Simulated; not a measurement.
# Hf3ZrTe8: from a guess to a relaxed structure, part 2 of 2

Aim: relax a trial structure of Hf3ZrTe8 and see where it ends.

DFT PBE, scalar-relativistic, plane waves, PAW.

### 5 Final relaxation

The end of the coarse run is made exact in the group found at a tolerance of 0.06 Å and reduced to its primitive cell.

Contents of input.yaml:

```yaml
crystal:
  lattice:
    - [7.9217461431, 0.0, 0.0]
    - [-3.9608730716, 6.8604334023, 0.0]
    - [0.0, 0.0, 7.1663320117]
  atoms:
    - { symbol: Zr, position: [0.0, 0.0, 0.0] }
    - { symbol: Hf, position: [0.0, 0.5, 0.0] }
    - { symbol: Hf, position: [0.5, 0.0, 0.0] }
    - { symbol: Hf, position: [0.5, 0.5, 0.0] }
    - { symbol: Te, position: [0.3355058316, 0.1677529158, 0.7500978759] }
    - { symbol: Te, position: [0.3333333333, 0.6666666667, 0.7513536271] }
    - { symbol: Te, position: [0.8322470842, 0.1677529158, 0.7500978759] }
    - { symbol: Te, position: [0.8322470842, 0.6644941684, 0.7500978759] }
    - { symbol: Te, position: [0.1677529158, 0.3355058316, 0.2499021241] }
    - { symbol: Te, position: [0.1677529158, 0.8322470842, 0.2499021241] }
    - { symbol: Te, position: [0.6666666667, 0.3333333333, 0.2486463729] }
    - { symbol: Te, position: [0.6644941684, 0.8322470842, 0.2499021241] }
basis:
  ecutwfc: 420
kpoints:
  mp_grid: { grid: [6, 6, 6] }
hamiltonian:
  xc: pbe
scf:
  occupations: { method: gaussian, width: 0.1 }
output:
  forces: true
  stress: true
  eigenvalues: true
relax:
  adjacent_minimum: "off"
  f_tol: 0.01
  max_steps: 80
  cell: { stress_tol: 0.05 }
```

Launch:

```sh
$ dft run input.yaml --threads 1 --pin off --max-ram 2560MiB --backend cpu --events-out ev --progress --plain --runs-dir out
```

The log of the run:

```text
Warning: RAYON_NUM_THREADS=1 ignored (pool sized by the plan → 1); use --threads N
Engine: dft, x86_64-unknown-linux-gnu
Pseudopotentials: kind: paw
Pseudopotential: Zr, paw, valence charge 12, recommended cutoff 420 eV (normal), Zr.paw
Pseudopotential: Hf, paw, valence charge 26, recommended cutoff 420 eV (normal), Hf.paw
Pseudopotential: Te, paw, valence charge 16, recommended cutoff 420 eV (normal), Te.paw
Functional definition: PBE
  parameter kappa = 0.804
  parameter beta = 0.06672455060314922
  exchange = pbe_x(kappa = kappa, mu = beta*pi^2/3)
  correlation = pbe_c(beta = beta)
Crystal: 12 atoms, lattice volume = 389.466 Å³
Basis set: ecut = 420 eV, 7565 PW (Γ), exchange–correlation on 108×108×96 points (8 copies of the dense FFT grid, shifted against one another)
Bands: 131, of which v1, the nominal top of the filled ones, is band 109 counted from 1 (108 counted from 0)
Symmetry: 12 space group operations
Space group: P-3m1 (ITA 164), of the structure as read, at distance tolerance 7.3e-5 Å
k-points: 34 of 216
Non-local potential: Zr, projectors of the file, l = 0: 3, l = 1: 2, l = 2: 2, l = 3: 2
Non-local potential: Hf, projectors of the file, l = 0: 3, l = 1: 2, l = 2: 2, l = 3: 3
Non-local potential: Te, projectors of the file, l = 0: 2, l = 1: 2, l = 2: 2, l = 3: 2
PAW form: soft (Blöchl's): semilocal exchange-correlation on the pseudo side does not see the compensation charge
PAW one-centre angular grid: Zr, 590 points (default); XC on 64 Gauss nodes
PAW one-centre angular grid: Hf, 590 points (default); XC on 64 Gauss nodes
PAW one-centre angular grid: Te, 590 points (default); XC on 64 Gauss nodes
Initial density: superposition of atomic densities (neutral atoms: chi_scale 0, normalization atom), corrected by the library's trained network
Initial wavefunctions: pseudopotential atomic-orbital guess
Functional: x = pbe(κ = 0.804, μ = 0.2195149727645171), c = pbe(β = 0.06672455060314922)
SCF iter   1: F=—  HF=-107197.701612 eV  |F-HF|=—  |Δ(HF+E_count)|=         —  Δρ=1.44e-3  dr2=9.21e-3  ethr=1.77e-3  ⟨swp⟩=6.0  Hψ=15611  notcnv=0  defer=2
preconditioner: auto → LDOS  [metal: Δε(μ)=0.027 eV  Ē_g=10.539 eV  σ=0.100 eV  W_gap=0.15  n_scr=94 (ndim 8)  ℏωp=19.4 eV  f_vac=0.101  D(μ)=3.83/eV (n_scr^D=20)  β→1.0]
SCF iter   2: F=—  HF=-107197.705422 eV  |F-HF|=—  |Δ(HF+E_count)|=   3.81e-3  Δρ=6.52e-4  dr2=6.89e-3  ethr=4.22e-6  ⟨swp⟩=2.9  Hψ=9174  notcnv=0  defer=12
SCF iter   3: F=—  HF=-107197.704465 eV  |F-HF|=—  |Δ(HF+E_count)|=   9.57e-4  Δρ=3.48e-4  dr2=1.90e-3  ethr=3.16e-6  ⟨swp⟩=2.0  Hψ=7562  notcnv=0  defer=12
SCF iter   4: F=—  HF=-107197.704206 eV  |F-HF|=—  |Δ(HF+E_count)|=   2.59e-4  Δρ=1.07e-4  dr2=1.63e-4  ethr=8.72e-7  ⟨swp⟩=2.0  Hψ=4800  notcnv=0  defer=12
SCF iter   5: F=—  HF=-107197.704181 eV  |F-HF|=—  |Δ(HF+E_count)|=   2.52e-5  Δρ=2.62e-5  dr2=1.18e-5  ethr=7.47e-8  ⟨swp⟩=2.0  Hψ=6269  notcnv=0  defer=12
SCF iter   6: F=—  HF=-107197.704364 eV  |F-HF|=—  |Δ(HF+E_count)|=   1.83e-4  Δρ=6.76e-6  dr2=3.93e-7  ethr=5.43e-9  ⟨swp⟩=2.0  Hψ=5105  notcnv=0  defer=12
SCF iter   7: F=-107197.704364 eV  HF=-107197.704364 eV  |F-HF|=5.24e-8  |Δ(HF+E_count)|=   1.66e-8  Δρ=2.74e-6  dr2=3.19e-8  ethr=4.59e-11  ⟨swp⟩=10.8  Hψ=20577  notcnv=0
SCF 1 converged in 7 iterations: F = -107197.704364 eV  dr2 = 3.19e-8
relax step   1: F+E_penalty+E_count = -107197.70436363 eV  Δ(F+E_penalty+E_count) = +0.000e0 eV  max|allowed force component| = 2.073e-2 eV/Å  Δτ_max = 0.0000 Å  P = +0.086 GPa  Ω = 389.466 Å³  (7 SCF iters, dr2 threshold 1.00e-7 eV, accepted)
[... 14 lines left out ...]
relax step   2: F+E_penalty+E_count = -107197.70284119 eV  Δ(F+E_penalty+E_count) = +1.522e-3 eV  max|allowed force component| = 5.084e-2 eV/Å  Δτ_max = 0.0220 Å  P = +0.054 GPa  Ω = 394.830 Å³  energy of the carried Pulay correction = -8.619e-4 eV  (7 SCF iters, dr2 threshold 7.45e-8 eV, rejected (line search))
[... 14 lines left out ...]
relax step   3: F+E_penalty+E_count = -107197.70603994 eV  Δ(F+E_penalty+E_count) = -1.676e-3 eV  max|allowed force component| = 1.169e-2 eV/Å  Δτ_max = 0.0075 Å  P = -0.025 GPa  Ω = 391.981 Å³  energy of the carried Pulay correction = -4.056e-4 eV  (9 SCF iters, accepted)
[... 10 lines left out ...]
relax step   4: F+E_penalty+E_count = -107197.70604630 eV  Δ(F+E_penalty+E_count) = -6.362e-6 eV  max|allowed force component| = 4.393e-3 eV/Å  Δτ_max = 0.0029 Å  P = +0.017 GPa  Ω = 392.304 Å³  energy of the carried Pulay correction = -4.574e-4 eV  (5 SCF iters, dr2 threshold 8.53e-9 eV, accepted)
[... 10 lines left out ...]
relax step   5: F+E_penalty+E_count = -107197.70651997 eV  Δ(F+E_penalty+E_count) = -4.737e-4 eV  max|allowed force component| = 4.351e-3 eV/Å  Δτ_max = 0.0000 Å  P = +0.017 GPa  Ω = 392.304 Å³  stress off target by 2.62e-2 GPa  SCF on the basis re-selected at this cell (its energy is not comparable with the rows above)  (6 SCF iters)
basis re-selected at this cell: Δ(F+E_penalty+E_count) = -4.737e-4 eV, ΔP = -0.000 GPa vs the last step (what re-selecting the basis moved, of the pressure what is left beyond the Pulay correction that the steps carried, after the strain that the cell walked since its last selection, with what the two solves' SCF thresholds leave and, on support functions, any second-order correction that the steps lacked; it is no measure of the basis error at this ecutwfc). This SCF's stress stands 2.62e-2 GPa from its target on what of the cell is left free (relax.cell.stress_tol is 5.00e-2 GPa) and its largest allowed force component is 4.35e-3 eV/Å (relax.f_tol is 1.00e-2 eV/Å): within both
SCF converged after 6 iterations
Free energy (F): -107197.706520 eV
Harris-Foulkes:  -107197.706520 eV  (|F-HF|=1.16e-10)
Internal energy: -107197.688548 eV  (E = F + TS)
E sigma→0 (E₀):  -107197.697534 eV
Entropy (-TS):   -0.017972 eV (-1.498 meV/atom)
Fermi energy:    9.700311 eV
--- Per-component energies (eV) ---
  E_band       = -2837.273813
  E_kinetic    = 3034.222425
  E_local      = -36434.904500  (includes V_loc(G=0)·N_el)
  E_nonlocal   = -6134.580792
  E_hartree    = 18680.136742
  E_xc         = -2052.005202
  E_vxc        = -1817.284083  (∫ρ·V_xc dr)
  E_paw        = -61033.425754  (= ΣΔE_a)
  E_vpaw       = 1155.000229  (= ΣTr[D̂ρ^β])
  E_aug_tail   = -0.001474  (compensation charges beyond the density's cutoff)
  E_ewald      = -23257.129993
  E_smearing   = -0.017972  (= −TS)
  E_closure    = -0.000000  (closes the sum)
  Σ components = -107197.706520   (vs F -107197.706520, Δ=0.00e0)
--- Forces (eV/Å), atoms counted from 1 ---
  atom   1  Zr     0.00000000     0.00000000     0.00000000
  atom   2  Hf     0.00000000     0.00000000     0.00000000
  atom   3  Hf     0.00000000     0.00000000     0.00000000
  atom   4  Hf     0.00000000     0.00000000     0.00000000
  atom   5  Te    -0.00153335    -0.00088528    -0.00341402
  atom   6  Te     0.00000000     0.00000000    -0.00435091
  atom   7  Te     0.00153335    -0.00088528    -0.00341402
  atom   8  Te    -0.00000000     0.00177056    -0.00341402
  atom   9  Te     0.00000000    -0.00177056     0.00341402
  atom  10  Te    -0.00153335     0.00088528     0.00341402
  atom  11  Te     0.00000000    -0.00000000     0.00435091
  atom  12  Te     0.00153335     0.00088528     0.00341402
  max |Σ_I F_I| component: 4.34e-19 eV/Å
--- Stress (GPa, compression-positive) ---
        0.012547       0.000000       0.000000
        0.000000       0.012547      -0.000000
        0.000000      -0.000000       0.026176
  P = ⅓ Tr σ = 0.0171 GPa (0.171 kbar)
--- Band table (eV; the first three rows and the last of 34) ---
  k-point 0: bands = ["-53.2139", "-53.2128", "-53.2128", "-40.0316", "-26.6473", "-26.6473", "-26.6445", "-26.6445", "-26.6439", "-26.6436", "-26.6435", "-26.6435", "-26.6415", "-26.6415", "-26.6410", "-26.6405", "-26.6405", "-26.6401", "-26.6378", "-26.6378", "-26.6273", "-26.6266", "-26.6264", "-26.6264", "-26.6263", "-26.6263", "-26.6260", "-26.6260", "-26.6256", "-26.6256", "-26.6252", "-26.6245", "-26.6245", "-26.6235", "-26.6235", "-26.6232", "-26.6160", "-26.6150", "-26.6133", "-26.6133", "-26.6133", "-26.6126", "-26.6126", "-26.6126", "-21.8887", "-21.8621", "-21.8621", "-21.8288", "-21.8243", "-21.8243", "-21.8125", "-21.7971", "-21.7971", "-18.0543", "-18.0543", "-18.0167", "-3.2076", "-3.2011", "-3.2011", "-3.1970", "-3.1970", "-3.1902", "-3.1869", "-3.1801", "-3.1800", "-3.1800", "-3.1750", "-3.1750", "-3.1750", "-3.1738", "-3.1720", "-3.1720", "-3.1684", "-3.1684", "-3.1671", "-3.1671", "-3.1643", "-2.2348", "-1.0685", "-0.9192", "-0.9192", "-0.8999", "-0.7585", "-0.7323", "-0.7323", "4.7756", "4.7756", "4.7980", "5.1007", "6.2745", "6.2745", "6.3270", "7.0961", "7.0961", "7.1456", "7.4101", "7.4559", "7.4559", "7.5805", "7.5805", "7.5962", "7.6643", "7.6643", "8.5525", "8.5866", "8.5866", "9.3614", "9.7562", "9.7562", "9.8299", "10.1012", "10.1012", "10.4529", "10.5762", "10.5762", "11.9071", "11.9071", "12.1470", "12.1746", "12.1746", "12.2312", "12.9620", "12.9620", "13.1871", "13.5528", "13.5528", "13.9602", "14.0697", "14.0697", "14.2264", "14.2406"]
[... 3 lines left out ...]
--- Relaxed structure (4 steps of the walk, 3 accepted, 1 SCFs on fresh bases) ---
  F+E_penalty+E_count = -107197.70651997 eV   max|allowed force component| = 4.351e-3 eV/Å   (the final SCF, on the basis selected at the relaxed cell)
  cell:  # Å, volume = 392.3036 Å³
    - [7.94903954663284, 2.8966799752310167e-11, 9.714630117924436e-19]
    - [-3.9745197733415067, 6.884070183056694, -9.714630117842713e-19]
    - [8.788247381099038e-19, -5.073896991054484e-19, 7.169062255532453]
  atoms:
    - { symbol: Zr, position: [2.5284243902411862e-22, 1.6462185357449378e-21, -8.573161696556333e-20] }
    - { symbol: Hf, position: [1.1312630229906748e-38, 0.49999999999999994, -8.573161696556332e-20] }
    - { symbol: Hf, position: [0.5, 1.646218262054453e-21, -8.573161696556333e-20] }
    - { symbol: Hf, position: [0.5, 0.5, -8.573161696556333e-20] }
    - { symbol: Te, position: [0.3354203683108567, 0.16771018415542835, 0.75149449230901] }
    - { symbol: Te, position: [0.33333333333333326, 0.6666666666666666, 0.7526033429165765] }
    - { symbol: Te, position: [0.8322898158445716, 0.16771018415542835, 0.75149449230901] }
    - { symbol: Te, position: [0.8322898158445717, 0.6645796316891431, 0.75149449230901] }
    - { symbol: Te, position: [0.1677101841554284, 0.33542036831085675, 0.24850550769099017] }
    - { symbol: Te, position: [0.16771018415542838, 0.8322898158445715, 0.24850550769099017] }
    - { symbol: Te, position: [0.6666666666666667, 0.33333333333333326, 0.24739665708342365] }
    - { symbol: Te, position: [0.6645796316891432, 0.8322898158445714, 0.24850550769099017] }
```

It took 13 min on 1 thread of Intel Xeon at 2.70GHz, shared host; peak memory 1.5 GiB.

Relaxation path:

```
step  E - E(step 1) (eV/cell)  largest force component (eV/Å)  pressure (GPa)  volume (Å³)
   1                   0.0000                          0.0207            0.09       389.47
   2                   0.0015                          0.0508            0.05       394.83
   3                  -0.0017                          0.0117           -0.02       391.98
   4                  -0.0017                          0.0044            0.02       392.30
   5                  -0.0022                          0.0044            0.02       392.30
```

Step 1 is the start. Step 5 repeats the geometry before it on a plane-wave basis chosen anew for that cell, so its energy need not be comparable with the rows above. Step 2 was tried and not accepted.

|  | before | after | change |
| --- | --- | --- | --- |
| a (Å) | 7.922 | 7.949 | +0.3 % |
| b (Å) | 7.922 | 7.949 | +0.3 % |
| c (Å) | 7.166 | 7.169 | 0.0 % |
| volume (Å³/atom) | 32.46 | 32.69 | +0.7 % |
| shortest distance (Å) | 2.899 | 2.899 | 0.0 % |
| space group (0.01 Å) | P-3m1 | P-3m1 | same |

The run keeps the 12 symmetry operations of the start, so it could not have lowered the symmetry.

### 6 Outcome

This closing draws on all 2 parts. Changes of volume or cell count from the first structure of part 1.

| quantity | value |
| --- | --- |
| symmetry at the end (tolerance 0.05 Å) | space group P-3m1 (No. 164) |
| conventional cell | a = 7.949 Å, b = 7.949 Å, c = 7.169 Å, α = 90.00°, β = 90.00°, γ = 120.00° |
| volume | 32.69 Å³/atom |
| energy over the elements | -0.84 eV/atom |
| gap on the mesh | none (metal) |

The space group P-3m1 (No. 164) is kept, and the volume per atom grows by 11.3 % from the first guess. A negative formation energy is needed for stability but isn't enough; other structures and compounds were not set against it here. No finished test with a distortion of lower symmetry is shown, so the end may be a saddle point. The runs treat Hf, Te without spin-orbit coupling. Layers here are held mostly by dispersion, which this level lacks, so their spacing and the stiffness across them are unreliable there. Other magnetic orders were not searched.
